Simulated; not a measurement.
# F on a Ge(100) slab cut from the Fd-3m phase: a line through an energy map

Aim: follow the energy of F on a Ge(100) slab cut from the Fd-3m phase (4 atoms of substrate and one adsorbate in a 1 × 1 cell) along one coordinate, position of F5 along the first surface vector, from above Ge4, with the other held at position of F5 along the second surface vector, from above Ge4 = 0.500.

Method: DFT PBE+D3(BJ), scalar-relativistic, plane waves, PAW.

4 further runs of the same task are left out: 4 set aside as unsound or not needed.

## 1. Starting point

It takes space group Pmm2 (No. 25, orthorhombic). Conventional cell: a = 4.030 Å, b = 4.030 Å, c = 21.742 Å, α = 90.00°, β = 90.00°, γ = 90.00°. Around Ge (site symmetry mm2) lie 2 Ge at 2.47 Å. Around Ge (site symmetry mm2) lie 4 Ge at 2.47 to 2.51 Å. F (site symmetry mm2) is surrounded by 2 Ge at 3.70 Å.

Coordinates:

```cif
data_structure
_symmetry_space_group_name_H-M 'Pmm2'
_symmetry_Int_Tables_number 25
_cell_length_a 4.0304
_cell_length_b 4.0304
_cell_length_c 21.7417
_cell_angle_alpha 90.000
_cell_angle_beta 90.000
_cell_angle_gamma 90.000
_cell_volume 353.17
loop_
_atom_site_label
_atom_site_type_symbol
_atom_site_symmetry_multiplicity
_atom_site_Wyckoff_symbol
_atom_site_fract_x
_atom_site_fract_y
_atom_site_fract_z
_atom_site_occupancy
Ge1 Ge 1 b 0.00000 0.50000 0.18398 1
Ge2 Ge 1 a 0.00000 0.00000 0.24952 1
Ge3 Ge 1 c 0.50000 0.00000 0.31819 1
Ge4 Ge 1 d 0.50000 0.50000 0.38367 1
F1 F 1 c 0.50000 0.00000 0.52626 1
```

This is the geometry of the first run shown, built on a cell relaxed beforehand with the same method.

## 2. The scan

Atoms count from 1 in the order of the input.

F is moved over the surface cell at a fixed height above a rigid substrate; the origin of the map has the adsorbate above Ge4; the height is held at 3.10 Å.

- position of F5 along the first surface vector, from above Ge4: 8 values from 0.000 to 0.875, periodic
- position of F5 along the second surface vector, from above Ge4: 8 values from 0.000 to 0.875, periodic

Nothing else is relaxed. Points are written as (first, second).

The two vectors of the plane (Å): (4.030, 0.000, 0.000); (0.000, 4.030, 0.000).

## 3. The run at (0/8, 4/8) of the map's two axes

The cell repeats along c, and a dipole correction in the vacuum removes the field between the copies.

input.yaml

```yaml
crystal:
  lattice:
    - [4.0303587917, 0.0, 0.0]
    - [0.0, 4.0303587917, 0.0]
    - [0.0, 0.0, 21.7416627734]
  atoms:
    - { symbol: Ge, position: [0.0, 0.5, 0.1839785688] }
    - { symbol: Ge, position: [0.0, 0.0, 0.2495184969] }
    - { symbol: Ge, position: [0.5, 0.0, 0.3181867399] }
    - { symbol: Ge, position: [0.5, 0.5, 0.3836717946] }
    - { symbol: F, position: [0.5, 1.0, 0.5262551854] }
basis:
  ecutwfc: 420
kpoints:
  mp_grid: { grid: [7, 7, 1] }
hamiltonian:
  xc: pbe
  pseudopotentials: { kind: paw, paw: { folder: soft_1 } }
  dispersion: d3bj
scf:
  occupations: { method: gaussian, width: 0.1 }
output:
  forces: true
  eigenvalues: true
efield:
  axis: 3
  dipole_correction: true
  ramp_width: 0.04
```

Command:

```
> dft run input.yaml --threads 1 --pin off --max-ram 3072MiB --backend cpu --events-out ev --progress --plain --runs-dir out
```

What it wrote, cut to the lines that bear on the results:

```text
Warning: RAYON_NUM_THREADS=1 ignored (pool sized by the plan → 1); use --threads N
[...]
Pseudopotentials: kind: paw
Pseudopotential: Ge, paw, valence charge 14, recommended cutoff 420 eV (normal), <dir>
Pseudopotential: F, paw, valence charge 7, recommended cutoff 420 eV (normal), <dir>
Functional definition: PBE
[...]
Crystal: 5 atoms, lattice volume = 353.167 Å³
Basis set: ecut = 420 eV, 6937 PW (Γ), exchange–correlation on 54×54×300 points (8 copies of the dense FFT grid, shifted against one another)
Bands: 38, of which v1, the nominal top of the filled ones, is band 32 counted from 1 (31 counted from 0)
Symmetry: 4 space group operations
Space group: Pmm2 (ITA 25), of the structure as read, at distance tolerance 7.1e-5 Å
k-points: 16 of 49
[...]
SCF iter   1: F=—  HF=-17987.514285 eV  |F-HF|=—  |Δ(HF+E_count)|=         —  Δρ=4.37e-2  dr2=1.83e1  ethr=3.10e-3  p=0.000 e·Å  D=1.11e-7 V/Å  ΔV_dip=-0.00 eV  dr2_dipole=6.90e0  V_vac-E_F(+/−)=6.21/6.21 eV  ⟨swp⟩=7.1  Hψ=2642  notcnv=0
[...]
SCF iter  22: F=-17983.131843 eV  HF=-17983.131843 eV  |F-HF|=4.13e-9  |Δ(HF+E_count)|=   5.18e-8  Δρ=4.17e-6  dr2=6.73e-8  ethr=1.59e-10  p=-0.501 e·Å  D=-2.57e-1 V/Å  ΔV_dip=5.58 eV  dr2_dipole=1.05e-10  V_vac-E_F(+/−)=10.46/4.88 eV  ⟨swp⟩=11.3  Hψ=2990  notcnv=0
[...]
SCF converged after 22 iterations
Free energy (F): -17983.131843 eV
[...]
E sigma→0 (E₀):  -17983.098337 eV
Entropy (-TS):   -0.067013 eV (-13.403 meV/atom)
Fermi energy:    -3.407554 eV
Dipole field:    D = -0.256621 V/Å  (p = -0.500853 e·Å, saw-weighted, corrected)
Work function:   Φ+ = 10.4555 eV   Φ− = 4.8762 eV
Levels:          The Fermi level and band energies are counted from a zero that moves with the ramp; work functions are not
[...]
--- Forces (eV/Å), atoms counted from 1 ---
  atom   1  Ge     0.00000000     0.00000000    -0.08662065
  atom   2  Ge     0.00000000     0.00000000     0.10867675
  atom   3  Ge     0.00000000     0.00000000     0.03499130
  atom   4  Ge     0.00000000     0.00000000     0.69970149
  atom   5  F      0.00000000     0.00000000    -0.75675653
[...]
--- Band table (eV; the first three rows and the last of 16) ---
[...]
```

Wall time 13 s (1 thread of Intel Xeon Platinum 8559C (Emerald Rapids), shared host); peak memory 0.53 GiB.

This gives work function 10.46 eV (top face), 4.88 eV (bottom face); dipole along +c -0.501 e·Å per cell.

## 4. The run at (1/8, 4/8) of the map's two axes

Changes to input.yaml since step 3:

```diff
@@ -10,3 +10,3 @@
     - { symbol: Ge, position: [0.5, 0.5, 0.3836717946] }
-    - { symbol: F, position: [0.5, 1.0, 0.5262551854] }
+    - { symbol: F, position: [0.625, 1.0, 0.5262551854] }
 basis:
```

Command:

```
> dft run input.yaml --threads 1 --pin off --max-ram 3072MiB --backend cpu --events-out ev --progress --plain --runs-dir out
```

What it wrote, cut to the lines that bear on the results:

```text
Warning: RAYON_NUM_THREADS=1 ignored (pool sized by the plan → 1); use --threads N
[...]
Pseudopotentials: kind: paw
Pseudopotential: Ge, paw, valence charge 14, recommended cutoff 420 eV (normal), <dir>
Pseudopotential: F, paw, valence charge 7, recommended cutoff 420 eV (normal), <dir>
Functional definition: PBE
[...]
Crystal: 5 atoms, lattice volume = 353.167 Å³
Basis set: ecut = 420 eV, 6937 PW (Γ), exchange–correlation on 54×54×300 points (8 copies of the dense FFT grid, shifted against one another)
Bands: 38, of which v1, the nominal top of the filled ones, is band 32 counted from 1 (31 counted from 0)
Symmetry: 2 space group operations
Space group: Pm (ITA 6), of the structure as read, at distance tolerance 7.1e-5 Å
k-points: 16 of 49 (time reversal used)
[...]
SCF iter  21: F=-17983.119503 eV  HF=-17983.119503 eV  |F-HF|=7.86e-8  |Δ(HF+E_count)|=   1.92e-7  Δρ=3.91e-6  dr2=9.90e-8  ethr=1.59e-10  p=-0.501 e·Å  D=-2.57e-1 V/Å  ΔV_dip=5.58 eV  dr2_dipole=2.66e-8  V_vac-E_F(+/−)=10.46/4.88 eV  ⟨swp⟩=11.4  Hψ=3112  notcnv=0
[...]
SCF converged after 21 iterations
Free energy (F): -17983.119503 eV
[...]
E sigma→0 (E₀):  -17983.085086 eV
Entropy (-TS):   -0.068834 eV (-13.767 meV/atom)
Fermi energy:    -3.408682 eV
Dipole field:    D = -0.256686 V/Å  (p = -0.500980 e·Å, saw-weighted, corrected)
Work function:   Φ+ = 10.4569 eV   Φ− = 4.8762 eV
Levels:          The Fermi level and band energies are counted from a zero that moves with the ramp; work functions are not
[...]
--- Forces (eV/Å), atoms counted from 1 ---
  atom   1  Ge    -0.00290436     0.00000000    -0.08432263
  atom   2  Ge     0.01113952     0.00000000     0.10596534
  atom   3  Ge     0.02323020     0.00000000     0.02609086
  atom   4  Ge     0.01469083     0.00000000     0.68104507
  atom   5  F     -0.04614684     0.00000000    -0.72882671
[...]
--- Band table (eV; the first three rows and the last of 16) ---
[...]
```

Wall time 13 s (1 thread of Intel Xeon Platinum 8559C (Emerald Rapids), shared host); peak memory 0.56 GiB.

This gives work function 10.46 eV (top face), 4.88 eV (bottom face); dipole along +c -0.501 e·Å per cell.

## 5. Point (2/8, 4/8) of the map's two axes

Changes to input.yaml since step 4:

```diff
@@ -10,3 +10,3 @@
     - { symbol: Ge, position: [0.5, 0.5, 0.3836717946] }
-    - { symbol: F, position: [0.625, 1.0, 0.5262551854] }
+    - { symbol: F, position: [0.75, 1.0, 0.5262551854] }
 basis:
```

Command:

```
> dft run input.yaml --threads 1 --pin off --max-ram 3072MiB --backend cpu --events-out ev --progress --plain --runs-dir out
```

What it wrote, cut to the lines that bear on the results:

```text
Warning: RAYON_NUM_THREADS=1 ignored (pool sized by the plan → 1); use --threads N
[...]
Pseudopotentials: kind: paw
Pseudopotential: Ge, paw, valence charge 14, recommended cutoff 420 eV (normal), <dir>
Pseudopotential: F, paw, valence charge 7, recommended cutoff 420 eV (normal), <dir>
Functional definition: PBE
[...]
Crystal: 5 atoms, lattice volume = 353.167 Å³
Basis set: ecut = 420 eV, 6937 PW (Γ), exchange–correlation on 54×54×300 points (8 copies of the dense FFT grid, shifted against one another)
Bands: 38, of which v1, the nominal top of the filled ones, is band 32 counted from 1 (31 counted from 0)
Symmetry: 2 space group operations
Space group: Pm (ITA 6), of the structure as read, at distance tolerance 7.1e-5 Å
k-points: 16 of 49 (time reversal used)
[...]
SCF iter  22: F=-17983.090420 eV  HF=-17983.090420 eV  |F-HF|=6.82e-8  |Δ(HF+E_count)|=   1.29e-7  Δρ=3.32e-6  dr2=7.97e-8  ethr=1.59e-10  p=-0.500 e·Å  D=-2.56e-1 V/Å  ΔV_dip=5.57 eV  dr2_dipole=2.58e-8  V_vac-E_F(+/−)=10.46/4.88 eV  ⟨swp⟩=10.3  Hψ=3162  notcnv=0
[...]
SCF converged after 22 iterations
Free energy (F): -17983.090420 eV
[...]
E sigma→0 (E₀):  -17983.053819 eV
Entropy (-TS):   -0.073202 eV (-14.640 meV/atom)
Fermi energy:    -3.411636 eV
Dipole field:    D = -0.256169 V/Å  (p = -0.499970 e·Å, saw-weighted, corrected)
Work function:   Φ+ = 10.4532 eV   Φ− = 4.8836 eV
Levels:          The Fermi level and band energies are counted from a zero that moves with the ramp; work functions are not
[...]
--- Forces (eV/Å), atoms counted from 1 ---
  atom   1  Ge    -0.00471240     0.00000000    -0.07862379
  atom   2  Ge     0.01525575     0.00000000     0.09867503
  atom   3  Ge     0.03265850     0.00000000     0.00559360
  atom   4  Ge     0.01972196     0.00000000     0.63707159
  atom   5  F     -0.06292151     0.00000000    -0.66271155
[...]
--- Band table (eV; the first three rows and the last of 16) ---
[...]
```

Wall time 13 s (1 thread of Intel Xeon Platinum 8559C (Emerald Rapids), shared host); peak memory 0.56 GiB.

From the log: work function 10.45 eV (top face), 4.88 eV (bottom face); dipole along +c -0.500 e·Å per cell.

## 6. The run at (3/8, 4/8) of the map's two axes

Changes to input.yaml since step 5:

```diff
@@ -10,3 +10,3 @@
     - { symbol: Ge, position: [0.5, 0.5, 0.3836717946] }
-    - { symbol: F, position: [0.75, 1.0, 0.5262551854] }
+    - { symbol: F, position: [0.875, 1.0, 0.5262551854] }
 basis:
```

Command:

```
> dft run input.yaml --threads 1 --pin off --max-ram 3072MiB --backend cpu --events-out ev --progress --plain --runs-dir out
```

What it wrote, cut to the lines that bear on the results:

```text
Warning: RAYON_NUM_THREADS=1 ignored (pool sized by the plan → 1); use --threads N
[...]
Pseudopotentials: kind: paw
Pseudopotential: Ge, paw, valence charge 14, recommended cutoff 420 eV (normal), <dir>
Pseudopotential: F, paw, valence charge 7, recommended cutoff 420 eV (normal), <dir>
Functional definition: PBE
[...]
Crystal: 5 atoms, lattice volume = 353.167 Å³
Basis set: ecut = 420 eV, 6937 PW (Γ), exchange–correlation on 54×54×300 points (8 copies of the dense FFT grid, shifted against one another)
Bands: 38, of which v1, the nominal top of the filled ones, is band 32 counted from 1 (31 counted from 0)
Symmetry: 2 space group operations
Space group: Pm (ITA 6), of the structure as read, at distance tolerance 7.1e-5 Å
k-points: 16 of 49 (time reversal used)
[...]
SCF iter  20: F=-17983.062434 eV  HF=-17983.062434 eV  |F-HF|=2.35e-8  |Δ(HF+E_count)|=   5.66e-8  Δρ=4.01e-6  dr2=5.62e-8  ethr=1.59e-10  p=-0.500 e·Å  D=-2.56e-1 V/Å  ΔV_dip=5.57 eV  dr2_dipole=2.96e-9  V_vac-E_F(+/−)=10.46/4.89 eV  ⟨swp⟩=10.8  Hψ=2993  notcnv=0
[...]
SCF converged after 20 iterations
Free energy (F): -17983.062434 eV
[...]
E sigma→0 (E₀):  -17983.023804 eV
Entropy (-TS):   -0.077260 eV (-15.452 meV/atom)
Fermi energy:    -3.415120 eV
Dipole field:    D = -0.256082 V/Å  (p = -0.499802 e·Å, saw-weighted, corrected)
Work function:   Φ+ = 10.4548 eV   Φ− = 4.8871 eV
Levels:          The Fermi level and band energies are counted from a zero that moves with the ramp; work functions are not
[...]
--- Forces (eV/Å), atoms counted from 1 ---
  atom   1  Ge    -0.00382291     0.00000000    -0.07272484
  atom   2  Ge     0.01041413     0.00000000     0.09029920
  atom   3  Ge     0.02317553     0.00000000    -0.01363304
  atom   4  Ge     0.01298693     0.00000000     0.59493863
  atom   5  F     -0.04275918     0.00000000    -0.59892915
[...]
--- Band table (eV; the first three rows and the last of 16) ---
[...]
```

Wall time 12 s (1 thread of Intel Xeon Platinum 8559C (Emerald Rapids), shared host); peak memory 0.57 GiB.

This gives work function 10.45 eV (top face), 4.89 eV (bottom face); dipole along +c -0.500 e·Å per cell.

## 7. The run at (4/8, 4/8) of the map's two axes

Changes to input.yaml since step 6:

```diff
@@ -10,3 +10,3 @@
     - { symbol: Ge, position: [0.5, 0.5, 0.3836717946] }
-    - { symbol: F, position: [0.875, 1.0, 0.5262551854] }
+    - { symbol: F, position: [1.0, 1.0, 0.5262551854] }
 basis:
```

Command:

```
> dft run input.yaml --threads 1 --pin off --max-ram 3072MiB --backend cpu --events-out ev --progress --plain --runs-dir out
```

What it wrote, cut to the lines that bear on the results:

```text
Warning: RAYON_NUM_THREADS=1 ignored (pool sized by the plan → 1); use --threads N
[...]
Pseudopotentials: kind: paw
Pseudopotential: Ge, paw, valence charge 14, recommended cutoff 420 eV (normal), <dir>
Pseudopotential: F, paw, valence charge 7, recommended cutoff 420 eV (normal), <dir>
Functional definition: PBE
[...]
Crystal: 5 atoms, lattice volume = 353.167 Å³
Basis set: ecut = 420 eV, 6937 PW (Γ), exchange–correlation on 54×54×300 points (8 copies of the dense FFT grid, shifted against one another)
Bands: 38, of which v1, the nominal top of the filled ones, is band 32 counted from 1 (31 counted from 0)
Symmetry: 4 space group operations
Space group: Pmm2 (ITA 25), of the structure as read, at distance tolerance 7.1e-5 Å
k-points: 16 of 49
[...]
SCF iter  21: F=-17983.051175 eV  HF=-17983.051175 eV  |F-HF|=1.42e-8  |Δ(HF+E_count)|=   3.35e-8  Δρ=3.83e-6  dr2=4.15e-8  ethr=1.59e-10  p=-0.500 e·Å  D=-2.56e-1 V/Å  ΔV_dip=5.57 eV  dr2_dipole=1.08e-9  V_vac-E_F(+/−)=10.45/4.89 eV  ⟨swp⟩=10.5  Hψ=2952  notcnv=0
[...]
SCF converged after 21 iterations
Free energy (F): -17983.051175 eV
[...]
E sigma→0 (E₀):  -17983.011783 eV
Entropy (-TS):   -0.078786 eV (-15.757 meV/atom)
Fermi energy:    -3.416408 eV
Dipole field:    D = -0.256064 V/Å  (p = -0.499767 e·Å, saw-weighted, corrected)
Work function:   Φ+ = 10.4552 eV   Φ− = 4.8880 eV
Levels:          The Fermi level and band energies are counted from a zero that moves with the ramp; work functions are not
[...]
--- Forces (eV/Å), atoms counted from 1 ---
  atom   1  Ge     0.00000000     0.00000000    -0.07021512
  atom   2  Ge     0.00000000     0.00000000     0.08645682
  atom   3  Ge     0.00000000     0.00000000    -0.02120797
  atom   4  Ge     0.00000000     0.00000000     0.57814611
  atom   5  F      0.00000000     0.00000000    -0.57322835
[...]
--- Band table (eV; the first three rows and the last of 16) ---
[...]
```

Wall time 13 s (1 thread of Intel Xeon Platinum 8559C (Emerald Rapids), shared host); peak memory 0.56 GiB.

This gives work function 10.46 eV (top face), 4.89 eV (bottom face); dipole along +c -0.500 e·Å per cell.

## 8. What came out

| position of F5 along the first surface vector, from above Ge4 | step | energy (meV) | slope (meV per unit fraction) |
| --- | --- | --- | --- |
| 0.000 | 3 | 0 | 0 |
| 0.125 | 4 | 12 | 186 |
| 0.250 | 5 | 41 | 254 |
| 0.375 | 6 | 69 | 172 |
| 0.500 | 7 | 81 | 0 |
| 0.625 | – | 69 | −172 |
| 0.750 | – | 41 | −254 |
| 0.875 | – | 12 | −186 |

Energies count from the lowest point of the line. Rows without a step come from runs not printed here or follow by symmetry. Slopes come from the forces (and the stress, where the cell changes), not from differences of energies.

In words: The lowest point of the line is at 0.000. The highest point computed, at 0.500, lies 81 meV above the lowest. This is one cut through a surface in two coordinates; the map's lowest point lies off it. The host is rigid and the atom is kept to this plane, so wells and barriers of the map are not those of diffusion. The final runs have no spin polarisation, so no magnetic state was tried and one may lie lower.
